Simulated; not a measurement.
# WS2: relaxation, part 3 of 4

Aim: relax the structure. Runs: cell and atoms relaxed (PAW); cell relaxed at 2 GPa (PAW); cell relaxed at 4 GPa (PAW); cell relaxed at 7 GPa (PAW); cell relaxed at 10 GPa (PAW); cell relaxed at 15 GPa (PAW).

DFT LDA.

## (8) Cell relaxed at 7 GPa, PAW

File input.yaml:

```yaml
crystal:
  lattice:
    - [1.56500468402, 0.9035558756, 6.05792589825]
    - [-1.56500468402, 0.9035558756, 6.05792589825]
    - [0.0, -1.8071117512, 6.05792589825]
  atoms:
    - { symbol: W, position: [-0.000658482397, -0.000658482397, -0.000658482397] }
    - { symbol: S, position: [0.751825117802, 0.751825117802, 0.751825117802] }
    - { symbol: S, position: [0.580133364595, 0.580133364595, 0.580133364595] }
kpoints:
  mp_grid: { grid: [8, 8, 8] }
scf:
  occupations: { method: fixed }
hamiltonian:
  xc: lda
  pseudopotentials: { kind: paw }
relax:
  f_tol: 0.002
  max_steps: 80
  cell: { p_target: 7 }
output:
  forces: true
  stress: true
```

Run with:

```console
$ dft run input.yaml --threads 1 --pin off --max-ram 3072MiB --backend cpu --events-out ev --progress --plain --runs-dir out
```

Log (excerpt; [...] marks lines left out):

```text
[...]
Pseudopotentials: kind: paw
Pseudopotential: W, paw, valence charge 14, recommended cutoff 420 eV (normal), W.paw
Pseudopotential: S, paw, valence charge 6, recommended cutoff 420 eV (normal), S.paw
Functional definition: SPW92
[...]
Crystal: 3 atoms, lattice volume = 51.398 Å³
Basis set: ecut = 420 eV, 999 PW (Γ), FFT grids on a1−a3, a2−a3, a3
[...]
relax step   3: F+E_penalty+E_count = -11871.60860368 eV  Δ(F+E_penalty+E_count) = -8.206e-2 eV  max|allowed force component| = 7.381e-2 eV/Å  Δτ_max = 0.0075 Å  P = +6.683 GPa  Ω = 46.880 Å³  energy of the carried Pulay correction = +7.854e-4 eV  (7 SCF iters, dr2 threshold 3.00e-7 eV, accepted)
[...]
SCF iter   5: F=—  HF=-11871.597768 eV  |F-HF|=—  |Δ(HF+E_count)|=   4.83e-7  Δρ=5.45e-5  dr2=2.60e-6  ethr=2.72e-8  ⟨swp⟩=2.0  Hψ=1485  notcnv=0  defer=15
```

## (9) More of the same log: cell relaxed at 7 GPa

The log, continued:

```text
SCF iter   6: F=-11871.597768 eV  HF=-11871.597768 eV  |F-HF|=8.33e-9  |Δ(HF+E_count)|=   4.82e-7  Δρ=1.22e-5  dr2=3.64e-8  ethr=1.15e-9  ⟨swp⟩=3.9  Hψ=4431  notcnv=0
SCF 4 converged in 6 iterations: F = -11871.597768 eV  dr2 = 3.64e-8
relax step   4: F+E_penalty+E_count = -11871.59776783 eV  Δ(F+E_penalty+E_count) = +1.084e-2 eV  max|allowed force component| = 3.716e-2 eV/Å  Δτ_max = 0.0112 Å  P = +7.026 GPa  Ω = 46.590 Å³  energy of the carried Pulay correction = +8.378e-4 eV  (6 SCF iters, dr2 threshold 3.00e-7 eV, accepted)
Crystal: 3 atoms, lattice volume = 46.702 Å³
Basis set: ecut = 420 eV, 895 PW (Γ), FFT grids on a1−a3, a2−a3, a3
iter 1 solved again at ethr=1.76e-7 eV; its pass at ethr=3.10e-3 eV (dr2=4.57e-5 eV) is discarded
SCF iter   1: F=—  HF=-11871.602767 eV  |F-HF|=—  |Δ(HF+E_count)|=         —  Δρ=3.07e-4  dr2=3.89e-5  ethr=1.76e-7  ⟨swp⟩=2.6  Hψ=5644  notcnv=0  defer=65
automatic band count: iteration 1 solves 16 bands in place of 17: the levels show a gap, and the empty bands left out lie too high to hold charge; the band table lists the bands solved (type scf.n_extra_bands for more)
preconditioner: auto → none  [insulator: Δε(μ)=0.633 eV  Ē_g=8.776 eV  n_scr=16 (ndim 8)  ℏωp=23.1 eV  f_vac=0.000  ε∞_Penn≈7.9]
SCF iter   2: F=—  HF=-11871.602759 eV  |F-HF|=—  |Δ(HF+E_count)|=   8.25e-6  Δρ=1.70e-4  dr2=2.28e-5  ethr=1.49e-7  ⟨swp⟩=2.0  Hψ=1496  notcnv=0  defer=65
SCF iter   3: F=—  HF=-11871.602759 eV  |F-HF|=—  |Δ(HF+E_count)|=   8.72e-7  Δρ=1.40e-4  dr2=2.82e-5  ethr=8.78e-8  ⟨swp⟩=2.0  Hψ=1494  notcnv=0  defer=65
SCF iter   4: F=—  HF=-11871.602755 eV  |F-HF|=—  |Δ(HF+E_count)|=   4.65e-6  Δρ=4.23e-5  dr2=4.27e-7  ethr=8.78e-8  ⟨swp⟩=2.0  Hψ=1392  notcnv=0  defer=65
SCF iter   5: F=-11871.602755 eV  HF=-11871.602755 eV  |F-HF|=3.70e-9  |Δ(HF+E_count)|=   5.72e-8  Δρ=7.36e-6  dr2=1.25e-8  ethr=3.32e-10  ⟨swp⟩=3.2  Hψ=4446  notcnv=0
SCF 5 converged in 5 iterations: F = -11871.602755 eV  dr2 = 1.25e-8
relax step   5: F+E_penalty+E_count = -11871.60275474 eV  Δ(F+E_penalty+E_count) = -4.987e-3 eV  max|allowed force component| = 6.200e-3 eV/Å  Δτ_max = 0.0044 Å  P = +6.948 GPa  Ω = 46.702 Å³  energy of the carried Pulay correction = +8.175e-4 eV  (5 SCF iters, dr2 threshold 8.63e-8 eV, accepted)
Crystal: 3 atoms, lattice volume = 46.692 Å³
iter 1 solved again at ethr=3.32e-9 eV; its pass at ethr=3.10e-3 eV (dr2=8.64e-7 eV) is discarded
SCF iter   1: F=—  HF=-11871.602304 eV  |F-HF|=—  |Δ(HF+E_count)|=         —  Δρ=2.20e-5  dr2=8.21e-7  ethr=3.32e-9  ⟨swp⟩=2.0  Hψ=5458  notcnv=0  defer=2
automatic band count: iteration 1 solves 16 bands in place of 17: the levels show a gap, and the empty bands left out lie too high to hold charge; the band table lists the bands solved (type scf.n_extra_bands for more)
preconditioner: auto → none  [insulator: Δε(μ)=0.632 eV  Ē_g=8.777 eV  n_scr=16 (ndim 8)  ℏωp=23.1 eV  f_vac=0.000  ε∞_Penn≈7.9]
SCF iter   2: F=—  HF=-11871.602305 eV  |F-HF|=—  |Δ(HF+E_count)|=   2.13e-7  Δρ=3.61e-5  dr2=2.33e-6  ethr=3.16e-9  ⟨swp⟩=2.0  Hψ=1506  notcnv=0  defer=2  recentre
SCF iter   3: F=—  HF=-11871.602304 eV  |F-HF|=—  |Δ(HF+E_count)|=   3.79e-7  Δρ=5.60e-6  dr2=1.85e-8  ethr=3.16e-9  ⟨swp⟩=2.0  Hψ=1492  notcnv=0  defer=2
SCF iter   4: F=-11871.602304 eV  HF=-11871.602304 eV  |F-HF|=1.14e-9  |Δ(HF+E_count)|=   4.43e-9  Δρ=1.95e-6  dr2=1.76e-9  ethr=3.71e-11  ⟨swp⟩=5.0  Hψ=3870  notcnv=0
SCF 6 converged in 4 iterations: F = -11871.602304 eV  dr2 = 1.76e-9
relax step   6: F+E_penalty+E_count = -11871.60230432 eV  Δ(F+E_penalty+E_count) = +4.504e-4 eV  max|allowed force component| = 1.551e-3 eV/Å  Δτ_max = 0.0001 Å  P = +6.992 GPa  Ω = 46.692 Å³  energy of the carried Pulay correction = +8.194e-4 eV  (4 SCF iters, dr2 threshold 9.65e-9 eV, accepted)
[... 1 set-up line as earlier in the session ...]
iter 1 solved again at ethr=1.78e-7 eV; its pass at ethr=3.10e-3 eV (dr2=4.63e-5 eV) is discarded
SCF iter   1: F=—  HF=-11871.601645 eV  |F-HF|=—  |Δ(HF+E_count)|=         —  Δρ=1.22e-4  dr2=8.48e-7  ethr=1.78e-7  ⟨swp⟩=3.0  Hψ=8341  notcnv=0  defer=130
preconditioner: auto → none  [insulator: Δε(μ)=0.632 eV  Ē_g=9.186 eV  n_scr=16 (ndim 8)  ℏωp=23.1 eV  f_vac=0.000  ε∞_Penn≈7.3]
SCF iter   2: F=—  HF=-11871.601645 eV  |F-HF|=—  |Δ(HF+E_count)|=   8.11e-9  Δρ=5.97e-5  dr2=1.98e-7  ethr=3.26e-9  ⟨swp⟩=2.5  Hψ=1751  notcnv=0  defer=82
SCF iter   3: F=—  HF=-11871.601645 eV  |F-HF|=—  |Δ(HF+E_count)|=   9.92e-8  Δρ=1.29e-5  dr2=2.36e-7  ethr=7.63e-10  ⟨swp⟩=2.5  Hψ=1769  notcnv=0  defer=82
SCF iter   4: F=—  HF=-11871.601645 eV  |F-HF|=—  |Δ(HF+E_count)|=   4.10e-8  Δρ=3.49e-6  dr2=7.76e-9  ethr=7.63e-10  ⟨swp⟩=2.1  Hψ=1470  notcnv=0  defer=82
SCF iter   5: F=—  HF=-11871.601645 eV  |F-HF|=—  |Δ(HF+E_count)|=  9.53e-10  Δρ=1.67e-6  dr2=1.38e-9  ethr=2.98e-11  ⟨swp⟩=2.0  Hψ=1540  notcnv=0  defer=82
SCF iter   6: F=—  HF=-11871.601645 eV  |F-HF|=—  |Δ(HF+E_count)|=  2.22e-10  Δρ=7.35e-7  dr2=5.88e-11  ethr=5.33e-12  ⟨swp⟩=2.2  Hψ=1454  notcnv=0  defer=82
SCF iter   7: F=-11871.601645 eV  HF=-11871.601645 eV  |F-HF|=0.00e0  |Δ(HF+E_count)|=  5.46e-12  Δρ=1.79e-7  dr2=3.25e-12  ethr=1.00e-12  ⟨swp⟩=6.2  Hψ=5161  notcnv=0
SCF 7 converged in 7 iterations: F = -11871.601645 eV  dr2 = 3.25e-12
relax step   7: F+E_penalty+E_count = -11871.60164501 eV  Δ(F+E_penalty+E_count) = +6.593e-4 eV  max|allowed force component| = 1.361e-3 eV/Å  Δτ_max = 0.0000 Å  P = +6.986 GPa  Ω = 46.692 Å³  stress off target by 2.02e-2 GPa  SCF on the basis re-selected at this cell (its energy is not comparable with the rows above)  (7 SCF iters)
basis re-selected at this cell: Δ(F+E_penalty+E_count) = +6.593e-4 eV, ΔP = -0.006 GPa vs the last step (what re-selecting the basis moved, of the pressure what is left beyond the Pulay correction that the steps carried, after the strain that the cell walked since its last selection, with what the two solves' SCF thresholds leave and, on support functions, any second-order correction that the steps lacked; it is no measure of the basis error at this ecutwfc). The dense FFT grid was sized anew with the basis: this SCF ran on 24×24×40 points, the steps before it on 24×24×45, so part of this shift can come from that change (see relax.cell in the input reference). This SCF's stress stands 2.02e-2 GPa from its target on what of the cell is left free (relax.cell.stress_tol is 5.00e-2 GPa) and its largest allowed force component is 1.36e-3 eV/Å (relax.f_tol is 2.00e-3 eV/Å): within both
SCF converged after 7 iterations
Free energy (F): -11871.601645 eV
Harris-Foulkes:  -11871.601645 eV  (|F-HF|=0.00e0)
Internal energy: -11871.601645 eV  (E = F + TS)
E sigma→0 (E₀):  -11871.601645 eV
Fermi energy:    14.220916 eV
--- Per-component energies (eV) ---
  E_band       = -134.865358
  E_kinetic    = 673.934853
  E_local      = -1428.033411  (includes V_loc(G=0)·N_el)
  E_nonlocal   = 65.620935
  E_hartree    = 557.427369
  E_xc         = -461.465623
  E_vxc        = -419.430616  (∫ρ·V_xc dr)
  E_paw        = -9447.681747  (= ΣΔE_a)
  E_vpaw       = -141.811779  (= ΣTr[D̂ρ^β])
  E_aug_tail   = -0.000065  (compensation charges beyond the density's cutoff)
  E_ewald      = -1831.993504
  E_core_change = 0.589548  (= ΣΔE_core)
  E_smearing   = -0.000000  (= −TS)
  E_closure    = 0.000000  (closes the sum)
  Σ components = -11871.601645   (vs F -11871.601645, Δ=0.00e0)
--- Forces (eV/Å), atoms counted from 1 ---
  atom   1  W      0.00000000     0.00000000     0.00135800
  atom   2  S     -0.00000000    -0.00000000    -0.00123823
  atom   3  S      0.00000000     0.00000000    -0.00012772
  max |Σ_I F_I| component: 7.95e-6 eV/Å
--- Stress (GPa, compression-positive) ---
        6.988761       0.000000       0.000000
        0.000000       6.988761       0.000000
        0.000000       0.000000       6.979793
  P = ⅓ Tr σ = 6.9858 GPa (69.858 kbar)
--- Relaxed structure (6 steps of the walk, 6 accepted, 1 SCFs on fresh bases) ---
  F+E_penalty+E_count = -11871.60164501 eV   max|allowed force component| = 1.361e-3 eV/Å   (the final SCF, on the basis selected at the relaxed cell)
  cell:  # Å, volume = 46.6915 Å³
    - [1.5437622283592025, 0.8912915381079622, 5.655701591775624]
    - [-1.5437622283592025, 0.8912915381079622, 5.655701591775624]
    - [-7.912596477064603e-17, -1.7825830762159245, 5.655701591775624]
  atoms:
    - { symbol: W, position: [-0.0006031898111298909, -0.0006031898111298911, -0.000603189811129891] }
    - { symbol: S, position: [0.7580661799117164, 0.7580661799117164, 0.7580661799117164] }
    - { symbol: S, position: [0.5738370098994136, 0.5738370098994136, 0.5738370098994136] }
```

Run time: 36 s. Hardware: 1 thread of Arm Neoverse V1, shared host; peak memory 0.36 GiB.

The steps of the relaxation:

```tsv
step	energy from step 1 (eV/cell)	largest force component (eV/Å)	pressure (GPa)	volume (Å³)
1	0.0000	0.0003	0.00	51.40
2	0.1594	0.1695	10.43	45.86
3	0.0774	0.0738	6.68	46.88
4	0.0882	0.0372	7.03	46.59
5	0.0832	0.0062	6.95	46.70
6	0.0837	0.0016	6.99	46.69
7	0.0843	0.0014	6.99	46.69
```

Step 1 is the start. Step 7 repeats the geometry before on a plane-wave basis chosen anew for that cell, so the energy can jump there without any move; the table keeps such jumps.

| input's cell | before | after | change |
| --- | --- | --- | --- |
| a (Å) | 6.322 | 5.930 | -6.2 % |
| b (Å) | 6.322 | 5.930 | -6.2 % |
| c (Å) | 6.322 | 5.930 | -6.2 % |
| α (°) | 28.67 | 30.18 | +1.51° |
| β (°) | 28.67 | 30.18 | +1.51° |
| γ (°) | 28.67 | 30.18 | +1.51° |
| volume (Å³/atom) | 17.13 | 15.56 | -9.2 % |

The largest move, 0.11 Å, apart from the change of the cell, is shared by several atoms, S3 among them.

## (10) Cell relaxed at 10 GPa, PAW

Changes to input.yaml since step 8:

```diff
@@ -19,3 +19,3 @@
   max_steps: 80
-  cell: { p_target: 7 }
+  cell: { p_target: 10 }
 output:
```

Run with:

```console
$ dft run input.yaml --threads 1 --pin off --max-ram 3072MiB --backend cpu --events-out ev --progress --plain --runs-dir out
```

Log (excerpt; [...] marks lines left out):

```text
[...]
[... 4 set-up lines as earlier in the session ...]
[...]
Crystal: 3 atoms, lattice volume = 51.398 Å³
Basis set: ecut = 420 eV, 999 PW (Γ), FFT grids on a1−a3, a2−a3, a3
[...]
relax step   3: F+E_penalty+E_count = -11871.53061130 eV  Δ(F+E_penalty+E_count) = -4.694e-2 eV  max|allowed force component| = 7.949e-2 eV/Å  Δτ_max = 0.0261 Å  P = +10.484 GPa  Ω = 45.386 Å³  energy of the carried Pulay correction = +1.062e-3 eV  (6 SCF iters, dr2 threshold 3.00e-7 eV, accepted)
[...]
SCF iter   5: F=—  HF=-11871.543662 eV  |F-HF|=—  |Δ(HF+E_count)|=   6.47e-8  Δρ=3.22e-5  dr2=8.60e-7  ethr=1.15e-9  ⟨swp⟩=5.4  Hψ=4377  notcnv=0
```

## (11) The log goes on: cell relaxed at 10 GPa

The log, continued:

```text
SCF iter   6: F=-11871.543662 eV  HF=-11871.543662 eV  |F-HF|=1.04e-8  |Δ(HF+E_count)|=   1.50e-7  Δρ=1.04e-5  dr2=2.91e-8  ethr=1.15e-9  ⟨swp⟩=3.6  Hψ=4352  notcnv=0
SCF 4 converged in 6 iterations: F = -11871.543662 eV  dr2 = 2.91e-8
relax step   4: F+E_penalty+E_count = -11871.54366199 eV  Δ(F+E_penalty+E_count) = -1.305e-2 eV  max|allowed force component| = 1.689e-2 eV/Å  Δτ_max = 0.0019 Å  P = +9.852 GPa  Ω = 45.569 Å³  energy of the carried Pulay correction = +1.027e-3 eV  (6 SCF iters, dr2 threshold 3.00e-7 eV, accepted)
Crystal: 3 atoms, lattice volume = 45.514 Å³
iter 1 solved again at ethr=5.63e-8 eV; its pass at ethr=3.10e-3 eV (dr2=1.46e-5 eV) is discarded
SCF iter   1: F=—  HF=-11871.540267 eV  |F-HF|=—  |Δ(HF+E_count)|=         —  Δρ=1.23e-4  dr2=1.34e-5  ethr=5.63e-8  ⟨swp⟩=2.0  Hψ=5564  notcnv=0  defer=55
automatic band count: iteration 1 solves 16 bands in place of 17: the levels show a gap, and the empty bands left out lie too high to hold charge; the band table lists the bands solved (type scf.n_extra_bands for more)
preconditioner: auto → none  [insulator: Δε(μ)=0.528 eV  Ē_g=8.865 eV  n_scr=16 (ndim 8)  ℏωp=23.4 eV  f_vac=0.000  ε∞_Penn≈7.9]
SCF iter   2: F=—  HF=-11871.540269 eV  |F-HF|=—  |Δ(HF+E_count)|=   1.51e-6  Δρ=1.37e-4  dr2=2.83e-5  ethr=5.16e-8  ⟨swp⟩=2.0  Hψ=1495  notcnv=0  defer=61
SCF iter   3: F=—  HF=-11871.540264 eV  |F-HF|=—  |Δ(HF+E_count)|=   4.44e-6  Δρ=4.85e-5  dr2=1.20e-6  ethr=5.16e-8  ⟨swp⟩=2.0  Hψ=1485  notcnv=0  defer=57
SCF iter   4: F=-11871.540264 eV  HF=-11871.540264 eV  |F-HF|=4.61e-8  |Δ(HF+E_count)|=   1.99e-7  Δρ=1.91e-5  dr2=1.06e-7  ethr=4.35e-10  ⟨swp⟩=4.0  Hψ=4423  notcnv=0
SCF 5 converged in 4 iterations: F = -11871.540264 eV  dr2 = 1.06e-7
relax step   5: F+E_penalty+E_count = -11871.54026420 eV  Δ(F+E_penalty+E_count) = +3.398e-3 eV  max|allowed force component| = 6.435e-3 eV/Å  Δτ_max = 0.0013 Å  P = +10.021 GPa  Ω = 45.514 Å³  energy of the carried Pulay correction = +1.037e-3 eV  (4 SCF iters, dr2 threshold 1.13e-7 eV, accepted)
Crystal: 3 atoms, lattice volume = 45.531 Å³
iter 1 solved again at ethr=3.64e-9 eV; its pass at ethr=3.10e-3 eV (dr2=9.46e-7 eV) is discarded
SCF iter   1: F=—  HF=-11871.541322 eV  |F-HF|=—  |Δ(HF+E_count)|=         —  Δρ=3.53e-5  dr2=8.11e-7  ethr=3.64e-9  ⟨swp⟩=2.8  Hψ=5604  notcnv=0  defer=1
automatic band count: iteration 1 solves 16 bands in place of 17: the levels show a gap, and the empty bands left out lie too high to hold charge; the band table lists the bands solved (type scf.n_extra_bands for more)
preconditioner: auto → none  [insulator: Δε(μ)=0.531 eV  Ē_g=8.865 eV  n_scr=16 (ndim 8)  ℏωp=23.3 eV  f_vac=0.000  ε∞_Penn≈7.9]
SCF iter   2: F=—  HF=-11871.541322 eV  |F-HF|=—  |Δ(HF+E_count)|=   1.06e-7  Δρ=2.50e-5  dr2=8.50e-7  ethr=3.12e-9  ⟨swp⟩=2.0  Hψ=1521  notcnv=0  defer=1
SCF iter   3: F=—  HF=-11871.541322 eV  |F-HF|=—  |Δ(HF+E_count)|=   1.10e-7  Δρ=1.37e-5  dr2=2.06e-7  ethr=3.12e-9  ⟨swp⟩=2.0  Hψ=1464  notcnv=0  defer=1
SCF iter   4: F=—  HF=-11871.541321 eV  |F-HF|=—  |Δ(HF+E_count)|=   3.31e-8  Δρ=6.12e-6  dr2=2.01e-8  ethr=7.93e-10  ⟨swp⟩=2.1  Hψ=1314  notcnv=0  defer=1
SCF iter   5: F=-11871.541321 eV  HF=-11871.541321 eV  |F-HF|=1.52e-9  |Δ(HF+E_count)|=   3.95e-9  Δρ=2.63e-6  dr2=2.52e-9  ethr=9.95e-12  ⟨swp⟩=4.0  Hψ=4487  notcnv=0
SCF 6 converged in 5 iterations: F = -11871.541321 eV  dr2 = 2.52e-9
relax step   6: F+E_penalty+E_count = -11871.54132148 eV  Δ(F+E_penalty+E_count) = -1.057e-3 eV  max|allowed force component| = 1.877e-3 eV/Å  Δτ_max = 0.0007 Å  P = +9.999 GPa  Ω = 45.531 Å³  energy of the carried Pulay correction = +1.034e-3 eV  (5 SCF iters, dr2 threshold 2.59e-9 eV, accepted)
[... 1 set-up line as earlier in the session ...]
iter 1 solved again at ethr=1.68e-7 eV; its pass at ethr=3.10e-3 eV (dr2=4.37e-5 eV) is discarded
SCF iter   1: F=—  HF=-11871.540510 eV  |F-HF|=—  |Δ(HF+E_count)|=         —  Δρ=1.51e-4  dr2=1.26e-6  ethr=1.68e-7  ⟨swp⟩=3.0  Hψ=8324  notcnv=0  defer=130
preconditioner: auto → none  [insulator: Δε(μ)=0.530 eV  Ē_g=9.280 eV  n_scr=16 (ndim 8)  ℏωp=23.3 eV  f_vac=0.000  ε∞_Penn≈7.3]
SCF iter   2: F=—  HF=-11871.540512 eV  |F-HF|=—  |Δ(HF+E_count)|=   1.58e-6  Δρ=7.39e-5  dr2=2.91e-7  ethr=4.85e-9  ⟨swp⟩=2.1  Hψ=1580  notcnv=0  defer=73
SCF iter   3: F=—  HF=-11871.540512 eV  |F-HF|=—  |Δ(HF+E_count)|=   1.05e-7  Δρ=1.03e-5  dr2=1.23e-7  ethr=1.12e-9  ⟨swp⟩=2.9  Hψ=1909  notcnv=0  defer=73
SCF iter   4: F=—  HF=-11871.540512 eV  |F-HF|=—  |Δ(HF+E_count)|=   1.97e-8  Δρ=4.02e-6  dr2=1.63e-8  ethr=4.75e-10  ⟨swp⟩=2.2  Hψ=1492  notcnv=0  defer=73
SCF iter   5: F=—  HF=-11871.540512 eV  |F-HF|=—  |Δ(HF+E_count)|=   2.48e-9  Δρ=1.55e-6  dr2=7.50e-10  ethr=6.26e-11  ⟨swp⟩=2.0  Hψ=1462  notcnv=0  defer=73
SCF iter   6: F=—  HF=-11871.540512 eV  |F-HF|=—  |Δ(HF+E_count)|=  6.91e-11  Δρ=6.99e-7  dr2=1.80e-10  ethr=2.89e-12  ⟨swp⟩=2.0  Hψ=1570  notcnv=0  defer=73
SCF iter   7: F=-11871.540512 eV  HF=-11871.540512 eV  |F-HF|=3.64e-12  |Δ(HF+E_count)|=  2.55e-11  Δρ=2.50e-7  dr2=1.30e-11  ethr=1.00e-12  ⟨swp⟩=5.4  Hψ=5630  notcnv=0
SCF 7 converged in 7 iterations: F = -11871.540512 eV  dr2 = 1.30e-11
relax step   7: F+E_penalty+E_count = -11871.54051178 eV  Δ(F+E_penalty+E_count) = +8.097e-4 eV  max|allowed force component| = 1.871e-3 eV/Å  Δτ_max = 0.0000 Å  P = +9.991 GPa  Ω = 45.531 Å³  stress off target by 1.18e-2 GPa  SCF on the basis re-selected at this cell (its energy is not comparable with the rows above)  (7 SCF iters)
basis re-selected at this cell: Δ(F+E_penalty+E_count) = +8.097e-4 eV, ΔP = -0.007 GPa vs the last step (what re-selecting the basis moved, of the pressure what is left beyond the Pulay correction that the steps carried, after the strain that the cell walked since its last selection, with what the two solves' SCF thresholds leave and, on support functions, any second-order correction that the steps lacked; it is no measure of the basis error at this ecutwfc). The dense FFT grid was sized anew with the basis: this SCF ran on 24×24×40 points, the steps before it on 24×24×45, so part of this shift can come from that change (see relax.cell in the input reference). This SCF's stress stands 1.18e-2 GPa from its target on what of the cell is left free (relax.cell.stress_tol is 5.00e-2 GPa) and its largest allowed force component is 1.87e-3 eV/Å (relax.f_tol is 2.00e-3 eV/Å): within both
SCF converged after 7 iterations
Free energy (F): -11871.540512 eV
Harris-Foulkes:  -11871.540512 eV  (|F-HF|=3.64e-12)
Internal energy: -11871.540512 eV  (E = F + TS)
E sigma→0 (E₀):  -11871.540512 eV
Fermi energy:    14.793439 eV
--- Per-component energies (eV) ---
  E_band       = -122.954740
  E_kinetic    = 675.391729
  E_local      = -1372.630657  (includes V_loc(G=0)·N_el)
  E_nonlocal   = 65.733283
  E_hartree    = 535.319887
  E_xc         = -462.059179
  E_vxc        = -420.191895  (∫ρ·V_xc dr)
  E_paw        = -9447.766140  (= ΣΔE_a)
  E_vpaw       = -141.896942  (= ΣTr[D̂ρ^β])
  E_aug_tail   = -0.000066  (compensation charges beyond the density's cutoff)
  E_ewald      = -1866.118917
  E_core_change = 0.589548  (= ΣΔE_core)
  E_smearing   = -0.000000  (= −TS)
  E_closure    = 0.000000  (closes the sum)
  Σ components = -11871.540512   (vs F -11871.540512, Δ=0.00e0)
--- Forces (eV/Å), atoms counted from 1 ---
  atom   1  W     -0.00000000     0.00000000     0.00186951
  atom   2  S     -0.00000000     0.00000000    -0.00098787
  atom   3  S     -0.00000000     0.00000000    -0.00088521
  max |Σ_I F_I| component: 3.58e-6 eV/Å
--- Stress (GPa, compression-positive) ---
        9.993063       0.000000      -0.000000
        0.000000       9.993063       0.000000
       -0.000000       0.000000       9.988176
  P = ⅓ Tr σ = 9.9914 GPa (99.914 kbar)
--- Relaxed structure (6 steps of the walk, 6 accepted, 1 SCFs on fresh bases) ---
  F+E_penalty+E_count = -11871.54051178 eV   max|allowed force component| = 1.871e-3 eV/Å   (the final SCF, on the basis selected at the relaxed cell)
  cell:  # Å, volume = 45.5311 Å³
    - [1.5356538760715772, 0.8866101787320175, 5.573539816410035]
    - [-1.5356538760715772, 0.8866101787320175, 5.573539816410035]
    - [-9.753818788310244e-17, -1.773220357464035, 5.573539816410035]
  atoms:
    - { symbol: W, position: [-0.0005799720188070797, -0.0005799720188070799, -0.0005799720188070798] }
    - { symbol: S, position: [0.7594650302331816, 0.7594650302331818, 0.7594650302331817] }
    - { symbol: S, position: [0.5724149417856252, 0.5724149417856255, 0.5724149417856254] }
```

Run time: 38 s. Hardware: 1 thread of Arm Neoverse V1, shared host; peak memory 0.36 GiB.

Step by step:

```tsv
step	energy from step 1 (eV/cell)	largest force component (eV/Å)	pressure (GPa)	volume (Å³)
1	0.0000	0.0003	0.00	51.40
2	0.2023	0.0540	12.78	45.39
3	0.1554	0.0795	10.48	45.39
4	0.1423	0.0169	9.85	45.57
5	0.1457	0.0064	10.02	45.51
6	0.1447	0.0019	10.00	45.53
7	0.1455	0.0019	9.99	45.53
```

Step 1 is the start. Step 7 repeats the geometry before on a plane-wave basis chosen anew for that cell, so the energy can jump there without any move; the table keeps such jumps.

| input's cell | before | after | change |
| --- | --- | --- | --- |
| a (Å) | 6.322 | 5.849 | -7.5 % |
| b (Å) | 6.322 | 5.849 | -7.5 % |
| c (Å) | 6.322 | 5.849 | -7.5 % |
| α (°) | 28.67 | 30.44 | +1.78° |
| β (°) | 28.67 | 30.44 | +1.78° |
| γ (°) | 28.67 | 30.44 | +1.78° |
| volume (Å³/atom) | 17.13 | 15.18 | -11.4 % |

The largest move, 0.13 Å, apart from the change of the cell, is shared by several atoms, S3 among them.

## (12) Cell relaxed at 15 GPa, PAW

Changes to input.yaml since step 10:

```diff
@@ -19,3 +19,3 @@
   max_steps: 80
-  cell: { p_target: 10 }
+  cell: { p_target: 15 }
 output:
```

Run with:

```console
$ dft run input.yaml --threads 1 --pin off --max-ram 3072MiB --backend cpu --events-out ev --progress --plain --runs-dir out
```

Log (excerpt; [...] marks lines left out):

```text
[...]
[... 4 set-up lines as earlier in the session ...]
[...]
Crystal: 3 atoms, lattice volume = 51.398 Å³
Basis set: ecut = 420 eV, 999 PW (Γ), FFT grids on a1−a3, a2−a3, a3
[...]
relax step   4: F+E_penalty+E_count = -11871.43623284 eV  Δ(F+E_penalty+E_count) = -6.940e-2 eV  max|allowed force component| = 1.580e-2 eV/Å  Δτ_max = 0.0111 Å  P = +14.374 GPa  Ω = 44.140 Å³  energy of the carried Pulay correction = +1.298e-3 eV  (6 SCF iters, dr2 threshold 3.00e-7 eV, accepted)
[...]
```

(Continued in part 4 of 4.)
